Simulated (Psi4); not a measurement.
# PBE/cc-pVTZ run of HBr (hydrogen bromide)

What is the vertical singlet–triplet gap of HBr (hydrogen bromide) at PBE/cc-pVTZ? 

Program for the calculation: Psi4 1.11.

3 further runs of the same task are left out: 2 that didn't finish, 1 set aside as unsound or not needed.

**Measured values to compare with.**

From NIST CCCBDB, for the gas: dipole moment 0.83 D.

The runs below are set against these values where they give the same quantity.

### Step 1. The molecule

HBr has 2 atoms, charge 0, and is taken as a singlet. As SMILES, `Br`. The shape is that of a PBE0-D4/def2-TZVP optimisation.

Bond lengths: Br1–H2 1.420 Å.

### Step 2. The energy at PBE/cc-pVTZ

File job.inp:

```
memory 2.2 GB

molecule mol {
  0 1
  Br    -0.603220     0.217960    -0.305050
  H      0.603220    -0.217960     0.305050
  units angstrom
  symmetry c1
  no_reorient
  no_com
}

set basis cc-pVTZ
set reference rks
set puream true
set e_convergence 1e-09
set d_convergence 1e-08
set scf_type pk
set dft_radial_points 99
set dft_spherical_points 590

result, w = energy('pbe', return_wfn=True)
```

Started as:

```sh
$ psi4 -n 1 job.inp job.out
```

job.out:

```text
[...]
  Running in c1 symmetry.
[...]
  Nuclear repulsion =   13.038750007487819
[...]
  Multiplicity = 1
[...]
  Nalpha       = 18
  Nbeta        = 18
[...]
    Number of basis functions: 57
[...]
   @RKS iter   1: -2574.11403457512006   -1.11043e+00   2.17426e-02 DIIS/ADIIS
[...]
   @RKS iter   9: -2574.41445580090476   -9.54969e-12   4.12222e-09 DIIS
[...]
    Orbital Energies [Eh]
    ---------------------
    Doubly Occupied:
       1A   -481.028984     2A    -61.834664     3A    -55.749070
       4A    -55.745189     5A    -55.745189     6A     -8.426174
       7A     -6.302916     8A     -6.290710     9A     -6.290710
      10A     -2.505746    11A     -2.502226    12A     -2.502226
      13A     -2.493209    14A     -2.493209    15A     -0.730293
      16A     -0.407174    17A     -0.272774    18A     -0.272774
[...]
  @RKS Final Energy: -2574.41445580090476
   => Energetics <=
    Nuclear Repulsion Energy =             13.0387500074878186
    One-Electron Energy =               -3608.0232267297437829
    Two-Electron Energy =                1111.8179648747886858
    DFT Exchange-Correlation Energy =     -91.2479439534376269
    Empirical Dispersion Energy =           0.0000000000000000
    VV10 Nonlocal Energy =                  0.0000000000000000
    Total Energy =                      -2574.4144558009047614
[...]
 Multipole Moments:
 ------------------------------------------------------------------------------------
     Multipole            Electronic (a.u.)      Nuclear  (a.u.)        Total (a.u.)
 ------------------------------------------------------------------------------------
 L = 1.  Multiply by 2.5417464519 to convert [e a0] to [Debye]
 Dipole X            :         39.0623840          -38.7573002            0.3050838
 Dipole Y            :        -14.1143152           14.0040800           -0.1102352
 Dipole Z            :         19.7539542          -19.5996725            0.1542817
 Magnitude           :                                                    0.3592085
[...]
```

Run time: 18 s. Hardware: 1 thread of Intel Xeon at 2.70GHz, shared host; peak memory 1.2 GiB.

### Step 3. The triplet at the same level

File job.py:

```python
import psi4

psi4.set_memory(2200000000)
psi4.set_num_threads(1)
psi4.set_output_file('output.dat', False)

m = psi4.geometry("""
0 3
Br    -1.13992059     0.41188471    -0.57646095
H      1.13992059    -0.41188471     0.57646095
units bohr
symmetry c1
""")

psi4.set_options({
    'basis': 'cc-pVTZ',
    'reference': 'uks',
    'puream': True,
    'e_convergence': 1e-09,
    'd_convergence': 1e-08,
    'scf_type': 'pk',
    'dft_radial_points': 99,
    'dft_spherical_points': 590,
    'maxiter': 100,
})

energy_value, wavefunction = psi4.energy('PBE', return_wfn=True)
psi4.oeprop(wavefunction, 'QUADRUPOLE', 'MULLIKEN_CHARGES', 'LOWDIN_CHARGES')
print('E =', round(energy_value, 9))
```

Started as:

```sh
$ python job.py
```

output.dat (excerpt; [...] marks lines left out):

```text
[...]
  Running in c1 symmetry.
[...]
  Nuclear repulsion =   13.038750043586015
[...]
  Multiplicity = 3
[...]
  Nalpha       = 19
  Nbeta        = 17
[...]
    Number of basis functions: 57
[...]
   @UKS iter   1: -2573.95252975510857   -9.48926e-01   2.01005e-02 DIIS/ADIIS
[...]
   @UKS iter  10: -2574.18499533649583   -1.36424e-12   1.85292e-09 DIIS
[...]
   @S^2 Observed:                2.002619991E+00
[...]
  @UKS Final Energy: -2574.18499533649583
   => Energetics <=
    Nuclear Repulsion Energy =             13.0387500435860151
    One-Electron Energy =               -3605.3563878442955684
    Two-Electron Energy =                1109.3714762014678854
    DFT Exchange-Correlation Energy =     -91.2388337372540974
    Empirical Dispersion Energy =           0.0000000000000000
    VV10 Nonlocal Energy =                  0.0000000000000000
    Total Energy =                      -2574.1849953364958310
[...]
 Multipole Moments:
 ------------------------------------------------------------------------------------
     Multipole            Electronic (a.u.)      Nuclear  (a.u.)        Total (a.u.)
 ------------------------------------------------------------------------------------
 L = 1.  Multiply by 2.5417464519 to convert [e a0] to [Debye]
 Dipole X            :         -0.0000000            0.0000000           -0.0000000
 Dipole Y            :         -0.0000000            0.0000000           -0.0000000
 Dipole Z            :         -1.9916913            1.4657917           -0.5258996
 Magnitude           :                                                    0.5258996
 L = 2.  Multiply by 1.3450342976 to convert [e a0^2] to [Debye ang]
 Quadrupole XX       :        -14.6302370            0.0000000          -14.6302370
 Quadrupole XY       :          0.5071114            0.0000000            0.5071114
[...]
  Mulliken Charges: (a.u.)
   Center  Symbol    Alpha    Beta     Spin     Total
       1    BR    17.86579 16.70202  1.16376  0.43219
       2     H     1.13421  0.29798  0.83624 -0.43219
   Total alpha = 19.00000, Total beta = 17.00000, Total charge =  0.00000
  Lowdin Charges: (a.u.)
   Center  Symbol    Alpha    Beta     Spin     Total
       1    BR    17.90753 16.53086  1.37667  0.56162
       2     H     1.09247  0.46914  0.62333 -0.56162
  Total alpha = 19.00000, Total beta = 17.00000, Total charge =  0.00000
```

Standard output:

```text
E = -2574.184995336
```

It took 22 s on 1 thread of Intel Xeon at 2.70GHz, shared host; peak memory 1.2 GiB.

### Step 4. Results

At PBE/cc-pVTZ:

| quantity | value |
| --- | --- |
| singlet: total energy | -2574.41446 Eh |
| singlet: dipole moment | 0.91 D |
| singlet: HOMO energy | -7.42 eV |
| singlet: LUMO energy | -1.17 eV |
| singlet: HOMO–LUMO gap | 6.26 eV |
| triplet: total energy | -2574.18500 Eh |
| triplet: dipole moment | 1.34 D |
| triplet: HOMO energy (highest over α and β) | -1.92 eV |
| triplet: ⟨S²⟩ | 2.003 |
| vertical energy of the triplet above the singlet | 6.244 eV |

**Reading.** At this shape the triplet lies 6.24 eV (602 kJ/mol) above the singlet. At PBE/cc-pVTZ: The measured dipole moment is 0.83 D (NIST CCCBDB); the computed value is 0.08 D (10 %) too high.
